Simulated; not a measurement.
# An interface of SiNi on Si, part 2 of 4

Aim: for Si, relax bulk SiNi, strain SiNi to the base's plane, then build the interface, and read its line-up and energy.

DFT LDA, scalar-relativistic, plane waves, PAW. Earlier steps stand in the parts before.

**4. Relaxing cell and atoms (SiNi)**

input.yaml

```yaml
crystal:
  lattice:
    - [5.14153507, 0.0, 0.0]
    - [0.0, 3.32129709, 0.0]
    - [0.0, 0.0, 5.56977526]
  atoms:
    - { symbol: Si, position: [0.82108937, 0.75, 0.58232443] }
    - { symbol: Si, position: [0.17891063, 0.25, 0.41767557] }
    - { symbol: Si, position: [0.32108937, 0.75, 0.91767557] }
    - { symbol: Si, position: [0.67891063, 0.25, 0.08232443] }
    - { symbol: Ni, position: [0.50794985, 0.25, 0.68852056] }
    - { symbol: Ni, position: [0.49205015, 0.75, 0.31147944] }
    - { symbol: Ni, position: [0.00794985, 0.25, 0.81147944] }
    - { symbol: Ni, position: [0.99205015, 0.75, 0.18852056] }
basis:
  ecutwfc: 420
kpoints:
  mp_grid: { grid: [8, 10, 6] }
hamiltonian:
  xc: lda
scf:
  occupations: { method: gaussian, width: 0.1 }
output:
  forces: true
  stress: true
  eigenvalues: true
relax:
  adjacent_minimum: "off"
  f_tol: 0.005
  max_steps: 80
  cell: { stress_tol: 0.05 }
```

Launch:

```bash
$ dft run input.yaml --threads 8 --pin off --max-ram 20480MiB --backend cpu --events-out ev --progress --plain --runs-dir out
```

The program printed:

```text
Warning: RAYON_NUM_THREADS=8 ignored (pool sized by the plan → 8); use --threads N
Engine: dft, x86_64-unknown-linux-gnu
Pseudopotentials: kind: paw
Pseudopotential: Si, paw, valence charge 4, recommended cutoff 420 eV (normal), Si.paw
Pseudopotential: Ni, paw, valence charge 18, recommended cutoff 420 eV (normal), Ni.paw
Functional definition: SPW92
  exchange = slater_x
  correlation = pw_c
Crystal: 8 atoms, lattice volume = 95.113 Å³
Basis set: ecut = 420 eV, 1869 PW (Γ)
Bands: 53, of which v1, the nominal top of the filled ones, is band 44 counted from 1 (43 counted from 0)
Symmetry: 8 space group operations
Space group: Pnma (ITA 62), of the structure as read, at distance tolerance 4.6e-5 Å
k-points: 120 of 480
Non-local potential: Si, projectors of the file, l = 0: 2, l = 1: 2, l = 2: 2
Non-local potential: Ni, projectors of the file, l = 0: 3, l = 1: 2, l = 2: 3, l = 3: 1
PAW form: soft (Blöchl's): semilocal exchange-correlation on the pseudo side does not see the compensation charge
PAW frozen core: Si, regenerated for the run's functional, and the local potential with it (the file was generated under x = pbe(κ = 0.804, μ = 0.2195149727645171), c = pbe(β = 0.06672455060314922))
PAW frozen core: Ni, regenerated for the run's functional, and the local potential with it (the file was generated under x = pbe(κ = 0.804, μ = 0.2195149727645171), c = pbe(β = 0.06672455060314922))
PAW one-centre angular grid: Si, 110 points (default); XC on 64 Gauss nodes
PAW one-centre angular grid: Ni, 590 points (default); XC on 64 Gauss nodes
Initial density: superposition of atomic densities (neutral atoms: chi_scale 0, normalization atom), corrected by the library's trained network
Initial wavefunctions: pseudopotential atomic-orbital guess
Functional: x = slater, c = lda
SCF iter   1: F=—  HF=-25532.961740 eV  |F-HF|=—  |Δ(HF+E_count)|=         —  Δρ=1.12e-2  dr2=4.20e-2  ethr=1.77e-3  ⟨swp⟩=7.1  Hψ=24776  notcnv=0  defer=14
preconditioner: auto → Kerker (q_TF=auto, 2.693 Å⁻¹)  [metal: Δε(μ)=0.004 eV  Ē_g=7.184 eV  σ=0.100 eV  W_gap=0.02  n_scr=38 (ndim 8)  ℏωp=28.5 eV  f_vac=0.000  D(μ)=1.95/eV (n_scr^D=10)]
SCF iter   2: F=—  HF=-25532.950406 eV  |F-HF|=—  |Δ(HF+E_count)|=   1.13e-2  Δρ=3.77e-3  dr2=6.86e-3  ethr=4.78e-5  ⟨swp⟩=2.0  Hψ=13159  notcnv=0  defer=278
SCF iter   3: F=—  HF=-25532.948820 eV  |F-HF|=—  |Δ(HF+E_count)|=   1.59e-3  Δρ=1.56e-3  dr2=1.96e-3  ethr=7.79e-6  ⟨swp⟩=1.0  Hψ=6009  notcnv=0  defer=278
SCF iter   4: F=—  HF=-25532.948244 eV  |F-HF|=—  |Δ(HF+E_count)|=   5.76e-4  Δρ=2.29e-4  dr2=6.09e-5  ethr=2.22e-6  ⟨swp⟩=2.4  Hψ=9014  notcnv=0  defer=278
SCF iter   5: F=—  HF=-25532.948233 eV  |F-HF|=—  |Δ(HF+E_count)|=   1.07e-5  Δρ=5.25e-5  dr2=2.32e-6  ethr=6.92e-8  ⟨swp⟩=2.2  Hψ=9190  notcnv=0  defer=278
SCF iter   6: F=—  HF=-25532.948233 eV  |F-HF|=—  |Δ(HF+E_count)|=   2.05e-7  Δρ=1.50e-5  dr2=1.37e-7  ethr=2.64e-9  ⟨swp⟩=1.9  Hψ=8947  notcnv=0  defer=278
SCF iter   7: F=-25532.948233 eV  HF=-25532.948233 eV  |F-HF|=4.53e-9  |Δ(HF+E_count)|=   1.11e-8  Δρ=4.31e-6  dr2=1.31e-8  ethr=1.14e-10  ⟨swp⟩=9.1  Hψ=27183  notcnv=0
SCF 1 converged in 7 iterations: F = -25532.948233 eV  dr2 = 1.31e-8
relax step   1: F+E_penalty+E_count = -25532.94823283 eV  Δ(F+E_penalty+E_count) = +0.000e0 eV  max|allowed force component| = 1.349e-1 eV/Å  Δτ_max = 0.0000 Å  P = -5.870 GPa  Ω = 95.113 Å³  (7 SCF iters, dr2 threshold 1.00e-7 eV, accepted)
Crystal: 8 atoms, lattice volume = 93.428 Å³
Basis set: ecut = 420 eV, 1833 PW (Γ)
Initial density: handed on by an earlier stage of this run
Initial wavefunctions: those handed on with the density
iter 1 solved again at ethr=5.60e-6 eV; its pass at ethr=3.10e-3 eV (dr2=4.93e-3 eV) is discarded
SCF iter   1: F=—  HF=-25532.998552 eV  |F-HF|=—  |Δ(HF+E_count)|=         —  Δρ=2.85e-3  dr2=4.39e-3  ethr=5.60e-6  ⟨swp⟩=1.7  Hψ=28362  notcnv=0
preconditioner: auto → Kerker (q_TF=auto, 2.701 Å⁻¹)  [metal: Δε(μ)=0.024 eV  Ē_g=7.309 eV  σ=0.100 eV  W_gap=0.13  n_scr=34 (ndim 8)  ℏωp=28.7 eV  f_vac=0.000  D(μ)=1.73/eV (n_scr^D=8)]
SCF iter   2: F=—  HF=-25532.997735 eV  |F-HF|=—  |Δ(HF+E_count)|=   8.16e-4  Δρ=9.44e-4  dr2=7.05e-4  ethr=4.99e-6  ⟨swp⟩=2.0  Hψ=9088  notcnv=0
SCF iter   3: F=—  HF=-25532.997499 eV  |F-HF|=—  |Δ(HF+E_count)|=   2.37e-4  Δρ=3.65e-4  dr2=1.45e-4  ethr=8.01e-7  ⟨swp⟩=1.8  Hψ=8813  notcnv=0
SCF iter   4: F=—  HF=-25532.997460 eV  |F-HF|=—  |Δ(HF+E_count)|=   3.88e-5  Δρ=1.99e-4  dr2=3.82e-5  ethr=1.65e-7  ⟨swp⟩=2.0  Hψ=9261  notcnv=0
iter 5 did not close the SCF: its close was put off for the readings that it lacked (scf_convergence_deferred on its scf_iter line)
SCF iter   5: F=-25532.997454 eV  HF=-25532.997454 eV  |F-HF|=6.18e-8  |Δ(HF+E_count)|=   6.17e-6  Δρ=2.19e-5  dr2=3.00e-7  ethr=4.35e-8  ⟨swp⟩=2.1  Hψ=9900  notcnv=0
SCF iter   6: F=-25532.997454 eV  HF=-25532.997454 eV  |F-HF|=1.40e-8  |Δ(HF+E_count)|=   1.21e-7  Δρ=6.83e-6  dr2=3.71e-8  ethr=3.41e-10  ⟨swp⟩=3.2  Hψ=24711  notcnv=0
SCF 2 converged in 6 iterations: F = -25532.997454 eV  dr2 = 3.71e-8
relax step   2: F+E_penalty+E_count = -25532.99745368 eV  Δ(F+E_penalty+E_count) = -4.922e-2 eV  max|allowed force component| = 9.158e-2 eV/Å  Δτ_max = 0.0071 Å  P = -2.668 GPa  Ω = 93.428 Å³  energy of the carried Pulay correction = +9.803e-4 eV  (6 SCF iters, dr2 threshold 8.00e-7 eV, accepted)
Crystal: 8 atoms, lattice volume = 91.990 Å³
Basis set: ecut = 420 eV, 1797 PW (Γ)
iter 1 solved again at ethr=5.14e-6 eV; its pass at ethr=3.10e-3 eV (dr2=4.53e-3 eV) is discarded
SCF iter   1: F=—  HF=-25533.014410 eV  |F-HF|=—  |Δ(HF+E_count)|=         —  Δρ=2.69e-3  dr2=4.02e-3  ethr=5.14e-6  ⟨swp⟩=2.0  Hψ=30549  notcnv=0
preconditioner: auto → Kerker (q_TF=auto, 2.708 Å⁻¹)  [metal: Δε(μ)=0.060 eV  Ē_g=7.415 eV  σ=0.100 eV  W_gap=0.33  n_scr=34 (ndim 8)  ℏωp=29.0 eV  f_vac=0.000  D(μ)=1.51/eV (n_scr^D=8)]
SCF iter   2: F=—  HF=-25533.013611 eV  |F-HF|=—  |Δ(HF+E_count)|=   7.99e-4  Δρ=9.82e-4  dr2=8.12e-4  ethr=4.57e-6  ⟨swp⟩=2.0  Hψ=8686  notcnv=0
SCF iter   3: F=—  HF=-25533.013343 eV  |F-HF|=—  |Δ(HF+E_count)|=   2.68e-4  Δρ=3.77e-4  dr2=1.50e-4  ethr=9.23e-7  ⟨swp⟩=2.1  Hψ=9721  notcnv=0
SCF iter   4: F=—  HF=-25533.013295 eV  |F-HF|=—  |Δ(HF+E_count)|=   4.83e-5  Δρ=1.98e-4  dr2=3.61e-5  ethr=1.70e-7  ⟨swp⟩=2.0  Hψ=9373  notcnv=0
iter 5 did not close the SCF: its close was put off for the readings that it lacked (scf_convergence_deferred on its scf_iter line)
SCF iter   5: F=-25533.013289 eV  HF=-25533.013289 eV  |F-HF|=3.37e-8  |Δ(HF+E_count)|=   5.77e-6  Δρ=1.92e-5  dr2=2.65e-7  ethr=4.10e-8  ⟨swp⟩=2.1  Hψ=9490  notcnv=0
SCF iter   6: F=-25533.013289 eV  HF=-25533.013289 eV  |F-HF|=1.97e-8  |Δ(HF+E_count)|=   9.19e-8  Δρ=8.57e-6  dr2=4.96e-8  ethr=3.02e-10  ⟨swp⟩=3.7  Hψ=26515  notcnv=0
SCF 3 converged in 6 iterations: F = -25533.013289 eV  dr2 = 4.96e-8
relax step   3: F+E_penalty+E_count = -25533.01328893 eV  Δ(F+E_penalty+E_count) = -1.584e-2 eV  max|allowed force component| = 3.539e-2 eV/Å  Δτ_max = 0.0115 Å  P = +0.355 GPa  Ω = 91.990 Å³  energy of the carried Pulay correction = +1.831e-3 eV  (6 SCF iters, dr2 threshold 8.00e-7 eV, accepted)
[... 12 lines left out ...]
relax step   4: F+E_penalty+E_count = -25533.01369033 eV  Δ(F+E_penalty+E_count) = -4.014e-4 eV  max|allowed force component| = 2.313e-2 eV/Å  Δτ_max = 0.0095 Å  P = +0.152 GPa  Ω = 92.100 Å³  energy of the carried Pulay correction = +1.766e-3 eV  (6 SCF iters, dr2 threshold 4.35e-7 eV, accepted)
[... 12 lines left out ...]
relax step   5: F+E_penalty+E_count = -25533.01407784 eV  Δ(F+E_penalty+E_count) = -3.875e-4 eV  max|allowed force component| = 3.250e-3 eV/Å  Δτ_max = 0.0028 Å  P = +0.012 GPa  Ω = 92.150 Å³  energy of the carried Pulay correction = +1.736e-3 eV  (6 SCF iters, dr2 threshold 3.17e-7 eV, accepted)
[... 9 lines left out ...]
relax step   6: F+E_penalty+E_count = -25533.01256753 eV  Δ(F+E_penalty+E_count) = +1.510e-3 eV  max|allowed force component| = 3.200e-3 eV/Å  Δτ_max = 0.0000 Å  P = -0.003 GPa  Ω = 92.150 Å³  stress off target by 5.39e-2 GPa  SCF on the basis re-selected at this cell (its energy is not comparable with the rows above)  (6 SCF iters)
[... 11 lines left out ...]
relax step   7: F+E_penalty+E_count = -25533.01257237 eV  Δ(F+E_penalty+E_count) = -4.840e-6 eV  max|allowed force component| = 4.149e-3 eV/Å  Δτ_max = 0.0006 Å  P = +0.005 GPa  Ω = 92.149 Å³  energy of the carried Pulay correction = +3.547e-7 eV  (6 SCF iters, dr2 threshold 7.26e-9 eV, accepted)
iter 1 solved again at ethr=5.85e-7 eV; its pass at ethr=3.10e-3 eV (dr2=5.14e-4 eV) is discarded
SCF iter   1: F=—  HF=-25533.012573 eV  |F-HF|=—  |Δ(HF+E_count)|=         —  Δρ=1.26e-6  dr2=8.42e-10  ethr=5.85e-7  ⟨swp⟩=3.0  Hψ=38532  notcnv=0
eigensolver tolerance schedule: the retry pair's looser diagonalisation over-reported the residual by 610648.76 of it (diagonalisation noise at an unbounded share of the residual, at the tolerance the schedule requests for it); recorded, not acted on — ethr = c·dr2/N_el stays at c = 1.0e-1
SCF iter   2: F=—  HF=-25533.012573 eV  |F-HF|=—  |Δ(HF+E_count)|=   6.57e-7  Δρ=8.87e-7  dr2=4.41e-10  ethr=1.00e-12  ⟨swp⟩=4.0  Hψ=21473  notcnv=0
SCF iter   3: F=—  HF=-25533.012573 eV  |F-HF|=—  |Δ(HF+E_count)|=  1.46e-11  Δρ=5.68e-7  dr2=1.95e-10  ethr=1.00e-12  ⟨swp⟩=1.0  Hψ=6360  notcnv=0
iter 4 did not close the SCF: its close was put off for the readings that it lacked (scf_convergence_deferred on its scf_iter line)
SCF iter   4: F=-25533.012573 eV  HF=-25533.012573 eV  |F-HF|=7.28e-12  |Δ(HF+E_count)|=  3.64e-11  Δρ=6.72e-8  dr2=5.02e-12  ethr=1.00e-12  ⟨swp⟩=1.0  Hψ=6360  notcnv=0
iter 5 did not close the SCF: its close was put off for the readings that it lacked (scf_convergence_deferred on its scf_iter line)
SCF iter   5: F=-25533.012573 eV  HF=-25533.012573 eV  |F-HF|=1.46e-11  |Δ(HF+E_count)|=    0.00e0  Δρ=4.91e-8  dr2=1.60e-12  ethr=1.00e-12  ⟨swp⟩=1.0  Hψ=6360  notcnv=0
iter 6 did not close the SCF: its close was put off for the readings that it lacked (scf_convergence_deferred on its scf_iter line)
SCF iter   6: F=-25533.012573 eV  HF=-25533.012573 eV  |F-HF|=3.64e-12  |Δ(HF+E_count)|=  3.64e-12  Δρ=2.21e-8  dr2=2.39e-13  ethr=1.00e-12  ⟨swp⟩=1.0  Hψ=6360  notcnv=0
iter 7 did not close the SCF: its close was put off for the readings that it lacked (scf_convergence_deferred on its scf_iter line)
SCF iter   7: F=-25533.012573 eV  HF=-25533.012573 eV  |F-HF|=7.28e-12  |Δ(HF+E_count)|=  3.64e-12  Δρ=1.10e-8  dr2=5.94e-14  ethr=1.00e-12  ⟨swp⟩=1.0  Hψ=6360  notcnv=0
SCF iter   8: F=-25533.012573 eV  HF=-25533.012573 eV  |F-HF|=7.28e-12  |Δ(HF+E_count)|=    0.00e0  Δρ=6.54e-9  dr2=2.65e-14  ethr=1.00e-12  ⟨swp⟩=1.3  Hψ=13548  notcnv=0
SCF 8 converged in 8 iterations: F = -25533.012573 eV  dr2 = 2.65e-14
relax step   8: F+E_penalty+E_count = -25533.01257345 eV  Δ(F+E_penalty+E_count) = -1.080e-6 eV  max|allowed force component| = 4.155e-3 eV/Å  Δτ_max = 0.0000 Å  P = +0.005 GPa  Ω = 92.149 Å³  stress off target by 1.12e-2 GPa  SCF on the basis re-selected at this cell (its energy is not comparable with the rows above)  (8 SCF iters)
basis re-selected at this cell: Δ(F+E_penalty+E_count) = -1.080e-6 eV, ΔP = +0.000 GPa vs the last step (what re-selecting the basis moved, of the pressure what is left beyond the Pulay correction that the steps carried, after the strain that the cell walked since its last selection, with what the two solves' SCF thresholds leave and, on support functions, any second-order correction that the steps lacked; it is no measure of the basis error at this ecutwfc). This SCF's stress stands 1.12e-2 GPa from its target on what of the cell is left free (relax.cell.stress_tol is 5.00e-2 GPa) and its largest allowed force component is 4.16e-3 eV/Å (relax.f_tol is 5.00e-3 eV/Å): within both
SCF converged after 8 iterations
Free energy (F): -25533.012573 eV
Harris-Foulkes:  -25533.012573 eV  (|F-HF|=7.28e-12)
Internal energy: -25533.005056 eV  (E = F + TS)
E sigma→0 (E₀):  -25533.008815 eV
Entropy (-TS):   -0.007517 eV (-0.940 meV/atom)
Fermi energy:    15.360050 eV
--- Per-component energies (eV) ---
  E_band       = -1247.981370
  E_kinetic    = 1323.605634
  E_local      = -17596.512940  (includes V_loc(G=0)·N_el)
  E_nonlocal   = 2652.939264
  E_hartree    = 7563.896915
  E_xc         = -571.775437
  E_vxc        = -645.143393  (∫ρ·V_xc dr)
  E_paw        = -8194.809871  (= ΣΔE_a)
  E_vpaw       = -2110.665576  (= ΣTr[D̂ρ^β])
  E_aug_tail   = 0.001835  (compensation charges beyond the density's cutoff)
  E_ewald      = -10712.424261
  E_core_change = 2.073805  (= ΣΔE_core)
  E_smearing   = -0.007517  (= −TS)
  E_closure    = 0.000000  (closes the sum)
  Σ components = -25533.012573   (vs F -25533.012573, Δ=0.00e0)
--- Forces (eV/Å), atoms counted from 1 ---
  atom   1  Si    -0.00264837    -0.00000000    -0.00058467
  atom   2  Si     0.00264837    -0.00000000     0.00058467
  atom   3  Si    -0.00264837    -0.00000000     0.00058467
  atom   4  Si     0.00264837     0.00000000    -0.00058467
  atom   5  Ni     0.00178228     0.00000000    -0.00415509
  atom   6  Ni    -0.00178228     0.00000000     0.00415509
  atom   7  Ni     0.00178228     0.00000000     0.00415509
  atom   8  Ni    -0.00178228     0.00000000    -0.00415509
  max |Σ_I F_I| component: 1.73e-17 eV/Å
--- Stress (GPa, compression-positive) ---
       -0.001890       0.000000       0.000000
        0.000000       0.005598       0.000000
        0.000000       0.000000       0.011222
  P = ⅓ Tr σ = 0.0050 GPa (0.050 kbar)
--- Band table (eV; the first three rows and the last of 120) ---
  k-point 0: bands = ["-87.8931", "-87.8881", "-87.8869", "-87.8820", "-48.7928", "-48.7839", "-48.7700", "-48.7516", "-48.7267", "-48.7209", "-48.7204", "-48.7142", "-48.7002", "-48.6935", "-48.6697", "-48.6664", "1.9638", "5.5785", "6.6854", "7.4092", "8.5244", "9.0595", "10.6563", "11.0221", "11.0739", "11.1911", "11.2970", "11.3355", "11.4980", "11.7475", "12.0408", "12.0808", "12.3733", "12.5329", "12.7290", "12.8769", "13.0002", "13.0343", "13.0978", "13.2438", "13.4837", "14.0172", "14.1700", "14.3951", "16.0592", "16.8419", "18.8037", "19.2121", "19.4656", "20.0151", "20.4335", "21.6366", "21.6790"]
  k-point 1: bands = ["-87.8929", "-87.8891", "-87.8859", "-87.8822", "-48.7924", "-48.7849", "-48.7686", "-48.7529", "-48.7261", "-48.7207", "-48.7206", "-48.7148", "-48.6996", "-48.6938", "-48.6695", "-48.6666", "2.0974", "4.9454", "7.1145", "7.4671", "8.4749", "9.4334", "10.3712", "11.0147", "11.0672", "11.0777", "11.1050", "11.4647", "11.5340", "11.8022", "12.0197", "12.0457", "12.4560", "12.6120", "12.7167", "12.7706", "12.8016", "13.0006", "13.0921", "13.2313", "13.7014", "14.0343", "14.3778", "14.4634", "16.2929", "17.1976", "18.2037", "19.5256", "19.5337", "19.6307", "19.9011", "21.6358", "21.8722"]
  k-point 2: bands = ["-87.8924", "-87.8903", "-87.8847", "-87.8827", "-48.7911", "-48.7869", "-48.7650", "-48.7562", "-48.7246", "-48.7216", "-48.7196", "-48.7163", "-48.6981", "-48.6948", "-48.6689", "-48.6672", "2.4933", "3.9846", "7.6265", "7.6651", "8.3622", "9.5232", "10.1553", "10.7988", "11.1467", "11.1756", "11.1823", "11.4631", "11.7567", "11.9135", "11.9354", "12.1081", "12.3548", "12.3659", "12.5592", "12.6398", "12.8411", "13.0256", "13.1833", "13.3170", "13.7391", "13.9346", "14.5328", "15.2791", "16.2378", "17.2348", "18.0134", "18.8973", "19.5725", "19.7531", "20.3392", "21.5770", "21.8262"]
  k-point 119: bands = ["-87.8874", "-87.8874", "-87.8874", "-87.8874", "-48.7764", "-48.7764", "-48.7764", "-48.7764", "-48.7097", "-48.7097", "-48.7097", "-48.7097", "-48.6946", "-48.6946", "-48.6946", "-48.6946", "6.5154", "6.5154", "6.5154", "6.5154", "8.5430", "8.5430", "8.5430", "8.5430", "11.3929", "11.3929", "11.3929", "11.3929", "11.8618", "11.8618", "11.8618", "11.8618", "12.5735", "12.5735", "12.5735", "12.5735", "13.0061", "13.0061", "13.0061", "13.0061", "13.3362", "13.3362", "13.3362", "13.3362", "18.0726", "18.0726", "18.0726", "18.0726", "19.0735", "19.0735", "19.0735", "19.0735", "21.5053"]
--- Relaxed structure (6 steps of the walk, 6 accepted, 2 SCFs on fresh bases) ---
  F+E_penalty+E_count = -25533.01257345 eV   max|allowed force component| = 4.155e-3 eV/Å   (the final SCF, on the basis selected at the relaxed cell)
  cell:  # Å, volume = 92.1494 Å³
    - [5.0459678509501975, 0.0, 0.0]
    - [0.0, 3.3325187835749834, 0.0]
    - [0.0, 0.0, 5.479932466481198]
  atoms:
    - { symbol: Si, position: [0.8203242870216088, 0.75, 0.5868218690032115] }
    - { symbol: Si, position: [0.17967571297839105, 0.25, 0.41317813099678846] }
    - { symbol: Si, position: [0.32032428702160887, 0.75, 0.9131781309967885] }
    - { symbol: Si, position: [0.679675712978391, 0.25, 0.0868218690032116] }
    - { symbol: Ni, position: [0.5091402982868175, 0.25, 0.6878638835063964] }
    - { symbol: Ni, position: [0.49085970171318255, 0.75, 0.3121361164936036] }
    - { symbol: Ni, position: [0.009140298286817457, 0.25, 0.8121361164936037] }
    - { symbol: Ni, position: [0.9908597017131825, 0.75, 0.18786388350639635] }
```

Run time: 39 s. Hardware: 8 threads of Intel Xeon Platinum 8259CL at 2.50GHz (Skylake/Cascade Lake), shared host; peak memory 0.94 GiB.

Relaxation path:

| step | energy from step 1 (eV/cell) | largest force component (eV/Å) | pressure (GPa) | volume (Å³) |
| --- | --- | --- | --- | --- |
| 1 | 0.0000 | 0.1349 | -5.87 | 95.11 |
| 2 | -0.0492 | 0.0916 | -2.67 | 93.43 |
| 3 | -0.0651 | 0.0354 | 0.35 | 91.99 |
| 4 | -0.0655 | 0.0231 | 0.15 | 92.10 |
| 5 | -0.0658 | 0.0032 | 0.01 | 92.15 |
| 6 | -0.0643 | 0.0032 | 0.00 | 92.15 |
| 7 | -0.0643 | 0.0041 | 0.00 | 92.15 |
| 8 | -0.0643 | 0.0042 | 0.00 | 92.15 |

Step 1 is the start. Steps 6, 8 each repeat the geometry before them on a plane-wave basis chosen anew, so the energy can jump there without any move.

|  | before | after | change |
| --- | --- | --- | --- |
| a (Å) | 5.142 | 5.046 | -1.9 % |
| b (Å) | 3.321 | 3.333 | +0.3 % |
| c (Å) | 5.570 | 5.480 | -1.6 % |
| volume (Å³/atom) | 11.89 | 11.52 | -3.1 % |
| shortest distance (Å) | 2.267 | 2.243 | -1.1 % |
| space group (0.01 Å) | Pnma | Pnma | same |

Forces and stress were held to the start's 8 operations: a distortion of lower symmetry was not tested.

[end of part 2 of 4]
